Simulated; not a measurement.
**SnPt: stress in a strained cell**

Aim: deform SnPt (equal xx and yy strain of -1 %) and compute stress, forces and field gradients with LAPW, PAW and all-electron datasets made for the crystal.

Computed with an electronic-structure code (DFT PBEsol, scalar-relativistic, unless a step's input says otherwise).

## (1) Starting point

Symmetry: P6_3/mmc, No. 194, hexagonal system. The conventional cell has a = 4.101 Å, b = 4.101 Å, c = 5.441 Å, α = 90.00°, β = 90.00°, γ = 120.00°. Around Sn (site symmetry -6m2) lie 6 Pt at 2.73 Å. Pt (site symmetry -3m) has 2 Pt at 2.72 Å and 6 Sn at 2.73 Å as nearest neighbours.

Structure file:

```
Sn Pt
1.0
     4.10140    0.00000    0.00000
    -2.05070    3.55192    0.00000
     0.00000    0.00000    5.44050
Sn Pt
2 2
Direct
  0.33333 0.66667 0.25000
  0.66667 0.33333 0.75000
  0.00000 0.00000 0.00000
  0.00000 0.00000 0.50000
```

Atoms are numbered in the order of the input: Sn1, Sn2, Pt3, Pt4.

## (2) The deformed structure

Space group P6_3/mmc before, P6_3/mmc after.

## (3) LAPW, all electrons

File input.yaml:

```yaml
crystal:
  lattice:
    - [4.0603874613, 0.0, 0.0]
    - [-2.0301937307, 3.5163986907, 0.0]
    - [0.0, 0.0, 5.4405]
  atoms:
    - { symbol: Sn, position: [0.3333333333, 0.6666666667, 0.25] }
    - { symbol: Sn, position: [0.6666666667, 0.3333333333, 0.75] }
    - { symbol: Pt, position: [0.0, 0.0, 0.0] }
    - { symbol: Pt, position: [0.0, 0.0, 0.5] }
kpoints:
  mp_grid: { grid: [9, 9, 6] }
  band_path:
    path:
      - [0.0, 0.0, 0.0]
      - [0.5, 0.0, 0.0]
      - [0.3333333333, 0.3333333333, 0.0]
      - [0.0, 0.0, 0.0]
      - [0.0, 0.0, 0.5]
      - [0.5, 0.0, 0.5]
      - [0.3333333333, 0.3333333333, 0.5]
      - [0.0, 0.0, 0.5]
      - [0.5, 0.0, 0.5]
    npoints: 5
scf:
  occupations: { method: fermi_dirac, width: 0.08 }
hamiltonian:
  xc: pbesol
  pseudopotentials: { kind: all_electron, lapw: { basis_error: 0.0005 } }
output:
  forces: true
  stress: true
  eigenvalues: true
```

Started as:

```console
$ dft run input.yaml --threads 1 --pin off --max-ram 4096MiB --backend cpu --events-out ev --progress --plain --runs-dir out
```

The program printed, cut to the lines that bear on the results:

```text
LAPW: plane waves up to 8.930 Å⁻¹, error target 5.0e-4 eV per atom; small_component_spin mean_spin; Sn in spheres of 1.350 Å, 22 of its electrons in bands, Dirac shells []; Pt in spheres of 1.360 Å, 42 of its electrons in bands, Dirac shells []
[...]
Pseudopotentials: kind: all_electron
Pseudopotential: Sn, LAPW, valence charge 22, Koelling and Harmon's equation, gaussian nucleus
Pseudopotential: Pt, LAPW, valence charge 42, Koelling and Harmon's equation, gaussian nucleus
Functional definition: PBEsol
[...]
Crystal: 4 atoms, lattice volume = 77.679 Å³
Basis set: ecut = 303.7953270493558 eV, 939 PW (Γ), exchange–correlation at level 2
Bands: 77, of which v1, the nominal top of the filled ones, is band 64 counted from 1 (63 counted from 0)
Symmetry: 24 space group operations
Space group: P63/mmc (ITA 194), of the structure as read, at distance tolerance 4.3e-5 Å
k-points: 48 of 486
[...]
SCF iter   1: F=—  HF=-1337669.385766 eV  |F-HF|=—  |Δ(HF+E_count)|=         —  Δρ=2.57e-2  dr2=3.16e-1  ethr=2.46e-4  ⟨swp⟩=2.8  Hψ=23693  notcnv=0
[...]
the basis was enlarged: its passes take 1016.9 KiB over the memory plan, 1 of 1 planned eigensolver slots
[...]
SCF iter   7: F=-1337668.674890 eV  HF=-1337668.674890 eV  |F-HF|=5.08e-8  |Δ(HF+E_count)|=   4.51e-6  Δρ=1.44e-5  dr2=8.27e-8  ethr=1.56e-9  ⟨swp⟩=2.0  Hψ=10557  notcnv=0
[...]
NSCF: frozen V_eff on 41 k-points
SCF converged after 7 iterations
Free energy (F): -1337668.674890 eV
[...]
E sigma→0 (E₀):  -1337668.659656 eV
Entropy (-TS):   -0.030468 eV (-7.617 meV/atom)
Fermi energy:    20.926401 eV
[...]
--- Forces (eV/Å), atoms counted from 1 ---
  atom   1  Sn     0.00000000    -0.00000000     0.00000000
  atom   2  Sn    -0.00000000     0.00000000    -0.00000000
  atom   3  Pt     0.00000000     0.00000000    -0.00000000
  atom   4  Pt    -0.00000000     0.00000000     0.00000000
[...]
--- Stress (GPa, compression-positive) ---
        5.587514      -0.000000       0.000000
       -0.000000       5.587514       0.000000
        0.000000       0.000000       3.139723
  P = ⅓ Tr σ = 4.7716 GPa (47.716 kbar)
--- Band table (eV; the first three rows and the last of 48) ---
[...]
```

Run time: 2.4 min. Hardware: 1 thread of Arm Neoverse V1, shared host; peak memory 0.84 GiB.

Result: pressure 4.77 GPa; no gap.

## (4) PAW on the default files

File input.yaml:

```yaml
crystal:
  lattice:
    - [4.0603874613, 0.0, 0.0]
    - [-2.0301937307, 3.5163986907, 0.0]
    - [0.0, 0.0, 5.4405]
  atoms:
    - { symbol: Sn, position: [0.3333333333, 0.6666666667, 0.25] }
    - { symbol: Sn, position: [0.6666666667, 0.3333333333, 0.75] }
    - { symbol: Pt, position: [0.0, 0.0, 0.0] }
    - { symbol: Pt, position: [0.0, 0.0, 0.5] }
kpoints:
  mp_grid: { grid: [9, 9, 6] }
scf:
  occupations: { method: fermi_dirac, width: 0.08 }
hamiltonian:
  xc: pbesol
  pseudopotentials: { kind: paw }
output:
  forces: true
  stress: true
  eigenvalues: true
  efg: { contact_densities: true }
```

Started as:

```console
$ dft run input.yaml --threads 1 --pin off --max-ram 4096MiB --backend cpu --events-out ev --progress --plain --runs-dir out
```

The program printed, cut to the lines that bear on the results:

```text
Sn, Pt: output.efg is read without spin–orbit coupling, which moves field gradients at and beside such atoms by some per cent and up to a factor of two; PAW files take it under magnetization.noncollinear and magnetization.spin_orbit
[...]
Pseudopotentials: kind: paw
Pseudopotential: Sn, paw, valence charge 14, recommended cutoff 420 eV (normal)
Pseudopotential: Pt, paw, valence charge 18, recommended cutoff 420 eV (normal)
[... 1 set-up line as earlier in the session ...]
[...]
Crystal: 4 atoms, lattice volume = 77.679 Å³
Basis set: ecut = 420 eV, 1507 PW (Γ), exchange–correlation on 60×60×80 points (8 copies of the dense FFT grid, shifted against one another)
Bands: 39, of which v1, the nominal top of the filled ones, is band 32 counted from 1 (31 counted from 0)
[... 2 set-up lines as earlier in the session ...]
k-points: 48 of 486
[...]
--- Stress (GPa, compression-positive) ---
        5.614737      -0.000000       0.000000
       -0.000000       5.614737       0.000000
        0.000000       0.000000       3.166758
  P = ⅓ Tr σ = 4.7987 GPa (47.987 kbar)
--- PAW observables at the nuclei: V_zz in 10²¹ V/m², potentials from the cell's mean, atoms counted from 1 ---
  atom   1  Sn V_zz =    +6.319739   η = 0.0000   by run symmetry: allowed
            electrostatic potential = -8181.712649 V   contact ρ = 1234561.400100 e/Å³
  atom   2  Sn V_zz =    +6.319739   η = 0.0000   by run symmetry: allowed
            electrostatic potential = -8181.712649 V   contact ρ = 1234561.400100 e/Å³
  atom   3  Pt V_zz =   -15.303636   η = 0.0000   by run symmetry: allowed
            electrostatic potential = -16121.178583 V   contact ρ = 12069407.055038 e/Å³
  atom   4  Pt V_zz =   -15.303636   η = 0.0000   by run symmetry: allowed
            electrostatic potential = -16121.178583 V   contact ρ = 12069407.055038 e/Å³
--- Band table (eV; the first three rows and the last of 48) ---
[...]
```

It took 11 s on 1 thread of Arm Neoverse V1, shared host; peak memory 0.47 GiB.

This run gives: pressure 4.80 GPa; no gap; Vzz Sn1 6.32 (η = 0.00), Pt3 -15.30 (η = 0.00) (10²¹ V/m²).

## (5) All-electron PAW on datasets made for the crystal

input.yaml, as its differences from that of step 4:

```diff
@@ -16,3 +16,3 @@
   xc: pbesol
-  pseudopotentials: { kind: paw }
+  pseudopotentials: { kind: all_electron, datasets: crystal }
 output:
```

Started as:

```console
$ dft run input.yaml --threads 1 --pin off --max-ram 4096MiB --backend cpu --events-out ev --progress --plain --runs-dir out
```

The program printed, cut to the lines that bear on the results:

```text
[...]
band count auto-derived: 31 (N_el = 48.0; filled up to band 24; 29 by the electrons, moments and atoms)
Sn, Pt: output.efg is read without spin–orbit coupling, which moves field gradients at and beside such atoms by some per cent and up to a factor of two; PAW files take it under magnetization.noncollinear and magnetization.spin_orbit
[...]
[... 1 set-up line as earlier in the session ...]
Pseudopotential: Sn, paw, valence charge 22, recommended cutoff 280 eV (normal), Koelling and Harmon's equation, gaussian nucleus
Pseudopotential: Pt, paw, valence charge 18, recommended cutoff 280 eV (normal), Koelling and Harmon's equation, gaussian nucleus
[... 1 set-up line as earlier in the session ...]
[...]
Crystal: 4 atoms, lattice volume = 77.679 Å³
Basis set: ecut = 280 eV, 855 PW (Γ), exchange–correlation on 48×48×60 points (8 copies of the dense FFT grid, shifted against one another)
[...]
        0.000000       5.587306       0.000000
        0.000000       0.000000       3.140668
  P = ⅓ Tr σ = 4.7718 GPa (47.718 kbar)
  It holds what live shells' own plane waves past their cutoff add
--- PAW observables at the nuclei: V_zz in 10²¹ V/m², potentials from the cell's mean, atoms counted from 1 ---
  atom   1  Sn V_zz =    +6.425297   η = 0.0000   by run symmetry: allowed
            electrostatic potential = -8179.710970 V   contact ρ = 1234461.141189 e/Å³
  atom   2  Sn V_zz =    +6.425297   η = 0.0000   by run symmetry: allowed
            electrostatic potential = -8179.710970 V   contact ρ = 1234461.141189 e/Å³
  atom   3  Pt V_zz =   -15.625960   η = 0.0000   by run symmetry: allowed
            electrostatic potential = -16118.241464 V   contact ρ = 12062273.543509 e/Å³
  atom   4  Pt V_zz =   -15.625960   η = -0.0000   by run symmetry: allowed
            electrostatic potential = -16118.241464 V   contact ρ = 12062273.543509 e/Å³
--- Band table (eV; the first three rows and the last of 48) ---
[... band rows left out ...]
[...]
```

Run time: 35 s. Hardware: 1 thread of Arm Neoverse V1, shared host; peak memory 0.91 GiB.

In short: pressure 4.77 GPa; no gap; Vzz Sn1 6.43 (η = 0.00), Pt3 -15.63 (η = 0.00) (10²¹ V/m²).

## (6) Stress and forces compared

Stress (GPa, compression positive):

```
          method    xx    yy    zz    yz    xz    xy
            LAPW  5.59  5.59  3.14  0.00  0.00  0.00
             PAW  5.61  5.61  3.17  0.00  0.00  0.00
crystal datasets  5.59  5.59  3.14  0.00  0.00  0.00
```

```
          method  pressure (GPa)  Vzz Sn1 (10²¹ V/m²)  Vzz Pt3 (10²¹ V/m²)  SCF cycles, all passes
            LAPW            4.77                    –                    –                       7
             PAW            4.80                 6.32               -15.30                       7
crystal datasets            4.77                 6.43               -15.63                      10
```

## (7) Summary of results

| quantity | value |
| --- | --- |
| pressure | LAPW 4.77, PAW 4.80, crystal datasets 4.77 GPa |
| largest shear or deviatoric stress (LAPW) | 1.63 GPa |

The largest part of the stress beyond the pressure is 1.63 GPa in size, in the zz component; the atoms are carried along and not relaxed. No run of the undeformed cell stands beside it, so the pressure holds what the given cell had before the change. PAW: stress within 0.03 GPa of LAPW. Crystal datasets: stress within 0.01 GPa of LAPW. Spin-orbit coupling is left out, though the cell holds Pt; in elements this heavy it can shift bands and gaps by tenths of an eV.
